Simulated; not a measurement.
# InGaN₂: a line through an energy map

How does the energy of InGaN2 (P3m1, No. 156; 8 atoms in the cell) vary with opening across the cut, at slide along a1 + 0 a2 (3.354 Å) = 0.500?

Computed with an electronic-structure code (DFT PBEsol, scalar-relativistic, plane waves, PAW, unless a step's input says otherwise).

3 further runs of the same task are left out: 3 set aside as unsound or not needed. Runs told in other sessions of the task aren't counted.

## 1. Starting point

The structure is trigonal, space group P3m1 (No. 156). The conventional cell has a = 3.354 Å, b = 3.354 Å, c = 5.501 Å, α = 90.00°, β = 90.00°, γ = 120.00°. Around In (site symmetry 3m) lie 4 N at 2.10 to 2.17 Å. Ga (site symmetry 3m) is surrounded by 4 N at 1.92 to 2.02 Å. N (site symmetry 3m) is surrounded by 1 Ga at 1.92 Å and 3 In at 2.10 Å. Around N (site symmetry 3m) lie 3 Ga at 2.02 Å and 1 In at 2.17 Å.

As a file:

```
In Ga N
1.0
     3.35381    0.00000    0.00000
    -1.67691    2.90449    0.00000
     0.00000    0.00000    5.50056
In Ga N
1 1 2
Direct
  0.00000 0.00000 0.99710
  0.66667 0.33333 0.49590
  0.66667 0.33333 0.14605
  0.00000 0.00000 0.60255
```

It goes back to an entry of the Materials Project, which need not be the stable form.

This cell was relaxed beforehand with the same method: volume 13.40 Å³/atom, gap on the mesh 0.31 eV.

## 2. Plan of the line

Rigid slide and opening across a plane, one cut a cell; the plane is (0 0 1) of the conventional cell, and the faces at the cut hold N and In.

First coordinate, slide along a1 + 0 a2 (3.354 Å): 6 values from 0.000 to 0.833, periodic. Second coordinate, opening across the cut: 5 values from −0.25 to 2.20 Å.

Nothing else is relaxed (rigid halves). Energies count from the perfect crystal. Points are written as (first, second).

## 3. Point (0.500, −0.25 Å)

Contents of input.yaml:

```yaml
crystal:
  lattice:
    - [-3.3538133462, 0.0, 0.0]
    - [-1.6769066731, -2.9044875574, 0.0]
    - [-1.6769066731, 0.0, 10.7511161654]
  atoms:
    - { symbol: In, position: [-0.0504467044, 0.0, 0.1008934089] }
    - { symbol: In, position: [-0.3062600543, 0.0, 0.6125201087] }
    - { symbol: Ga, position: [0.2328067794, 0.6666666667, 0.8677197746] }
    - { symbol: Ga, position: [0.4886201293, 0.6666666667, 0.3560930748] }
    - { symbol: "N", position: [0.3223043326, 0.6666666667, 0.688724668] }
    - { symbol: "N", position: [0.5781176825, 0.6666666667, 0.1770979683] }
    - { symbol: "N", position: [-0.4611417286, 0.0, 0.9222834573] }
    - { symbol: "N", position: [-0.2053283787, 0.0, 0.4106567575] }
basis:
  ecutwfc: 520.0
kpoints:
  mp_grid: { grid: [11, 11, 3] }
hamiltonian:
  xc: pbesol
  pseudopotentials: { kind: paw, paw: { folder: soft_1 } }
scf:
  occupations: { method: gaussian, width: 0.03 }
output:
  forces: true
  stress: true
  eigenvalues: true
```

The run is started by

```console
$ dft run input.yaml --threads 2 --pin off --max-ram 4096MiB --backend cpu --events-out ev --progress --plain --runs-dir out
```

Output (excerpt; [...] marks lines left out):

```text
Warning: <dir> the record states the generating functional pbe (its physics header spells it `PBE`), which answers neither for hamiltonian.xc's functional nor for the pbesol family's — results may be inconsistent (PPs are generated against a specific XC)
[...]
Warning: crystal.symmetry: narrowed to the stabiliser of the k-point mesh — unitary ops 2 → 1; excluded 1 operation that carries a point of the 11×11×3 mesh (shift [0, 0, 0]) off the mesh (the run samples exactly the mesh kpoints.mp_grid names, as under crystal.symmetry.detect: false, and [...]
Warning: RAYON_NUM_THREADS=2 ignored (pool sized by the plan → 2); use --threads N
[...]
Pseudopotentials: kind: paw
Pseudopotential: In, paw, valence charge 13, recommended cutoff 420 eV (normal), <dir>
Pseudopotential: Ga, paw, valence charge 13, recommended cutoff 420 eV (normal), <dir>
Pseudopotential: N, paw, valence charge 5, recommended cutoff 420 eV (normal), <dir>
Functional definition: PBEsol
[...]
Crystal: 8 atoms, lattice volume = 104.728 Å³
Basis set: ecut = 520 eV, 2827 PW (Γ), exchange–correlation on 50×50×162 points (8 copies of the dense FFT grid, shifted against one another)
Bands: 44, of which v1, the nominal top of the filled ones, is band 36 counted from 1 (35 counted from 0)
Symmetry: 1 space group operations
k-points: 182 of 363 (time reversal used)
[...]
SCF iter   1: F=—  HF=-20054.022328 eV  |F-HF|=—  |Δ(HF+E_count)|=         —  Δρ=8.23e-2  dr2=7.49e0  ethr=3.10e-3  ⟨swp⟩=6.0  Hψ=30145  notcnv=0
[...]
SCF iter   9: F=-20052.067396 eV  HF=-20052.067396 eV  |F-HF|=3.33e-8  |Δ(HF+E_count)|=   2.34e-7  Δρ=6.01e-6  dr2=3.40e-8  ethr=1.39e-10  ⟨swp⟩=11.0  Hψ=35512  notcnv=0
[...]
SCF converged after 9 iterations
Free energy (F): -20052.067396 eV
[...]
E sigma→0 (E₀):  -20052.067394 eV
Entropy (-TS):   -0.000005 eV (-0.001 meV/atom)
Fermi energy:    10.106895 eV
[...]
--- Forces (eV/Å), atoms counted from 1 ---
  atom   1  In     0.00003585    -0.48939380     0.68663037
  atom   2  In    -0.00000732     0.00664278    -0.03735370
  atom   3  Ga    -0.00003686     0.72626356    -1.30338299
  atom   4  Ga    -0.00010404     0.07168047     0.00925274
  atom   5  N      0.00006827    -0.05864393     0.05061281
  atom   6  N      0.00013112     0.37461100     0.42084172
  atom   7  N     -0.00012140    -0.66002668     0.09613259
  atom   8  N      0.00003434     0.02885797     0.07725238
[...]
--- Stress (GPa, compression-positive) ---
       -4.199678       0.000510      -0.001369
        0.000510       1.109392       0.581718
       -0.001369       0.581718       5.141941
  P = ⅓ Tr σ = 0.6839 GPa (6.839 kbar)
--- Band table (eV; the first three rows and the last of 182) ---
[...]
```

Run time: 1.8 min. Hardware: 2 threads of Arm Neoverse N1, shared host; peak memory 0.96 GiB.

That is 1511 mJ/m² from the zero.

## 4. Changing settings: occupations.method methfessel_paxton, occupations.width 0.2, ecutwfc left out

input.yaml, as its differences from that of step 3:

```diff
@@ -14,4 +14,2 @@
     - { symbol: "N", position: [-0.2053283787, 0.0, 0.4106567575] }
-basis:
-  ecutwfc: 520.0
 kpoints:
@@ -22,6 +20,6 @@
 scf:
-  occupations: { method: gaussian, width: 0.03 }
+  occupations: { method: methfessel_paxton, width: 0.2 }
 output:
   forces: true
+  eigenvalues: true
   stress: true
-  eigenvalues: true
```

The run is started by

```console
$ dft run input.yaml --threads 2 --pin off --max-ram 4096MiB --backend cpu --events-out ev --progress --plain --runs-dir out
```

Output (excerpt; [...] marks lines left out):

```text
Warning: <dir> the record states the generating functional pbe (its physics header spells it `PBE`), which answers neither for hamiltonian.xc's functional nor for the pbesol family's — results may be inconsistent (PPs are generated against a specific XC)
[...]
Warning: crystal.symmetry: narrowed to the stabiliser of the k-point mesh — unitary ops 2 → 1; excluded 1 operation that carries a point of the 11×11×3 mesh (shift [0, 0, 0]) off the mesh (the run samples exactly the mesh kpoints.mp_grid names, as under crystal.symmetry.detect: false, and [...]
Warning: RAYON_NUM_THREADS=2 ignored (pool sized by the plan → 2); use --threads N
[...]
[... 5 set-up lines as earlier in the session ...]
[...]
Crystal: 8 atoms, lattice volume = 104.728 Å³
Basis set: ecut = 420 eV, 2079 PW (Γ), exchange–correlation on 48×48×150 points (8 copies of the dense FFT grid, shifted against one another)
[...]
Free energy (F): -20052.052850 eV
[...]
E sigma→0 (E₀):  -20052.053880 eV
Entropy (-TS):   0.004120 eV (0.515 meV/atom)
Fermi energy:    10.087524 eV
Step filling:    the computed levels leave a gap of 0.1133 eV = 0.6 smearing widths at the electron count; against every level under it full and every level over it empty, smearing changes F+E_penalty+E_count by +1.507 meV and its σ→0 estimate by +0.477 meV
[...]
--- Forces (eV/Å), atoms counted from 1 ---
  atom   1  In     0.00024108    -0.49134847     0.67816633
  atom   2  In    -0.00002236     0.00590979    -0.03216077
  atom   3  Ga    -0.00012097     0.72651829    -1.30782751
  atom   4  Ga    -0.00009377     0.07161436     0.01468733
  atom   5  N      0.00010369    -0.05786057     0.04706784
  atom   6  N     -0.00016292     0.37671696     0.42184885
  atom   7  N      0.00006085    -0.66084435     0.10306774
  atom   8  N     -0.00000551     0.02928496     0.07516565
[...]
--- Stress (GPa, compression-positive) ---
       -4.214790       0.000495      -0.000630
        0.000495       1.111132       0.582308
       -0.000630       0.582308       5.152502
  P = ⅓ Tr σ = 0.6829 GPa (6.829 kbar)
--- Band table (eV; the first three rows and the last of 182) ---
[...]
```

Run time: 83 s. Hardware: 2 threads of Arm Neoverse N1, shared host; peak memory 0.79 GiB.

```tsv
run	ending	energy change	pressure (GPa)	gap (eV)	force (eV/Å)	cycles	time
step 3	converged	0	0.7	0.11	1.49	9	1.8 min
variant	converged	+1.7 meV/atom (σ→0)	0.7	0.11	1.50	10	83 s
```

Changing the smearing and cutoff moves the energy by +1.7 meV/atom (σ→0 values). 

## 5. Grid point (0.500, 0.00 Å)

Contents of input.yaml:

```yaml
crystal:
  lattice:
    - [-3.3538133462, 0.0, 0.0]
    - [-1.6769066731, -2.9044875574, 0.0]
    - [-1.6769066731, 0.0, 11.0011161654]
  atoms:
    - { symbol: In, position: [-0.0493003048, 0.0, 0.0986006095] }
    - { symbol: In, position: [-0.2993003048, 0.0, 0.5986006095] }
    - { symbol: Ga, position: [0.2426662309, 0.6666666667, 0.8480008715] }
    - { symbol: Ga, position: [0.4926662309, 0.6666666667, 0.3480008715] }
    - { symbol: "N", position: [0.3301299553, 0.6666666667, 0.6730734228] }
    - { symbol: "N", position: [0.5801299553, 0.6666666667, 0.1730734228] }
    - { symbol: "N", position: [-0.4506622982, 0.0, 0.9013245963] }
    - { symbol: "N", position: [-0.2006622982, 0.0, 0.4013245963] }
basis:
  ecutwfc: 520.0
kpoints:
  mp_grid: { grid: [11, 11, 3] }
hamiltonian:
  xc: pbesol
  pseudopotentials: { kind: paw, paw: { folder: soft_1 } }
scf:
  occupations: { method: gaussian, width: 0.03 }
output:
  forces: true
  stress: true
  eigenvalues: true
```

The run is started by

```console
$ dft run input.yaml --threads 2 --pin off --max-ram 4096MiB --backend cpu --events-out ev --progress --plain --runs-dir out
```

Output (excerpt; [...] marks lines left out):

```text
Warning: <dir> the record states the generating functional pbe (its physics header spells it `PBE`), which answers neither for hamiltonian.xc's functional nor for the pbesol family's — results may be inconsistent (PPs are generated against a specific XC)
[...]
Warning: crystal.symmetry: narrowed to the stabiliser of the k-point mesh — unitary ops 2 → 1; excluded 1 operation that carries a point of the 11×11×3 mesh (shift [0, 0, 0]) off the mesh (the run samples exactly the mesh kpoints.mp_grid names, as under crystal.symmetry.detect: false, and [...]
Warning: RAYON_NUM_THREADS=2 ignored (pool sized by the plan → 2); use --threads N
[...]
[... 5 set-up lines as earlier in the session ...]
[...]
Crystal: 8 atoms, lattice volume = 107.163 Å³
Basis set: ecut = 520 eV, 2917 PW (Γ), exchange–correlation on 50×50×180 points (8 copies of the dense FFT grid, shifted against one another)
[...]
[... 1 set-up line as earlier in the session ...]
k-points: 182 of 363 (time reversal used)
[...]
SCF iter   1: F=—  HF=-20054.084916 eV  |F-HF|=—  |Δ(HF+E_count)|=         —  Δρ=8.10e-2  dr2=7.47e0  ethr=3.10e-3  ⟨swp⟩=6.1  Hψ=30139  notcnv=0
[...]
SCF iter  10: F=-20052.148197 eV  HF=-20052.148197 eV  |F-HF|=5.33e-9  |Δ(HF+E_count)|=   9.56e-8  Δρ=3.05e-6  dr2=1.08e-8  ethr=1.39e-10  ⟨swp⟩=4.2  Hψ=28384  notcnv=0
[...]
SCF converged after 10 iterations
Free energy (F): -20052.148197 eV
[...]
E sigma→0 (E₀):  -20052.148195 eV
Entropy (-TS):   -0.000004 eV (-0.001 meV/atom)
Fermi energy:    9.764450 eV
[...]
--- Forces (eV/Å), atoms counted from 1 ---
  atom   1  In     0.00003093    -0.24674539    -0.45801216
  atom   2  In    -0.00000575     0.00576055     0.16043306
  atom   3  Ga    -0.00003705     0.42153842    -0.18216043
  atom   4  Ga    -0.00007628     0.05348027     0.19483730
  atom   5  N      0.00007001    -0.04543563    -0.18269991
  atom   6  N      0.00010615     0.21759746    -0.01713943
  atom   7  N     -0.00011715    -0.42848077     0.59986168
  atom   8  N      0.00002917     0.02227660    -0.11510828
[...]
--- Stress (GPa, compression-positive) ---
       -4.248798       0.000465      -0.001219
        0.000465       0.102789       0.655164
       -0.001219       0.655164      -0.147643
  P = ⅓ Tr σ = -1.4312 GPa (-14.312 kbar)
--- Band table (eV; the first three rows and the last of 182) ---
[...]
```

Run time: 2.2 min. Hardware: 2 threads of Arm Neoverse N1, shared host; peak memory 0.98 GiB.

That is 1378 mJ/m² from the zero.

[end of part 1 of 2]
